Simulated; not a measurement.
Cu2IBr:

```
I Br Cu
1.0
     1.96853    1.13653    6.38762
    -1.96853    1.13653    6.38762
     0.00000   -2.27306    6.38762
I Br Cu
1 1 2
Cartesian
  0.0000 0.0000 0.0000
  0.0000 0.0000 9.5814
  0.0000 0.0000 4.7721
  0.0000 0.0000 14.3907
```

The cell comes from a database or a generator and needn't be the stable form of this composition.

Base run:

| Quantity | Value |
| --- | --- |
| Program | unnamed code |
| Functional | LDA |
| Potentials or basis | built-in PAW |
| Cutoff | 420 eV (not typed: the program's choice for these potentials) |
| k mesh | 8 × 8 × 8 |
| Occupations | fermi-dirac, width 0.05 eV |
| Spin | no spin polarisation |
| Hubbard terms | Cu d U = 8 eV |

Its results: band gap on the k mesh 0.77 eV, indirect (least direct gap 0.96 eV); pressure -3.9 GPa; largest force 0.065 eV/Å.

**Question.** The run is repeated on the same cell with these changes: hubbard terms from Cu d U = 8 eV to Cu d U = 1 eV. What comes out?

**Answer.** Band gap on the k mesh none (metal or under the smearing width); pressure -5.3 GPa; largest force 0.005 eV/Å.

Caveats: spin-orbit coupling is left out, which moves the levels of the heavy elements; the PAW data sets come from PBE, with cores solved anew for the run's functional, which leaves a small shift of forces and pressure; the run has no spin polarisation (some runs); U without spin polarisation on a metal has little footing (some runs).

Time and hardware: of two timed runs behind this (LDA+U band structure; inputs of 4 atoms), the shorter took 17 s of wall time and the longer 20 s, on 2 threads of Arm Neoverse V1. Launch command: `dft run input.yaml --threads 2 --pin off --max-ram 5632MiB --backend cpu --events-out ev --progress --plain --runs-dir out`. The hosts were shared, so the times are rough. The program was a development build.
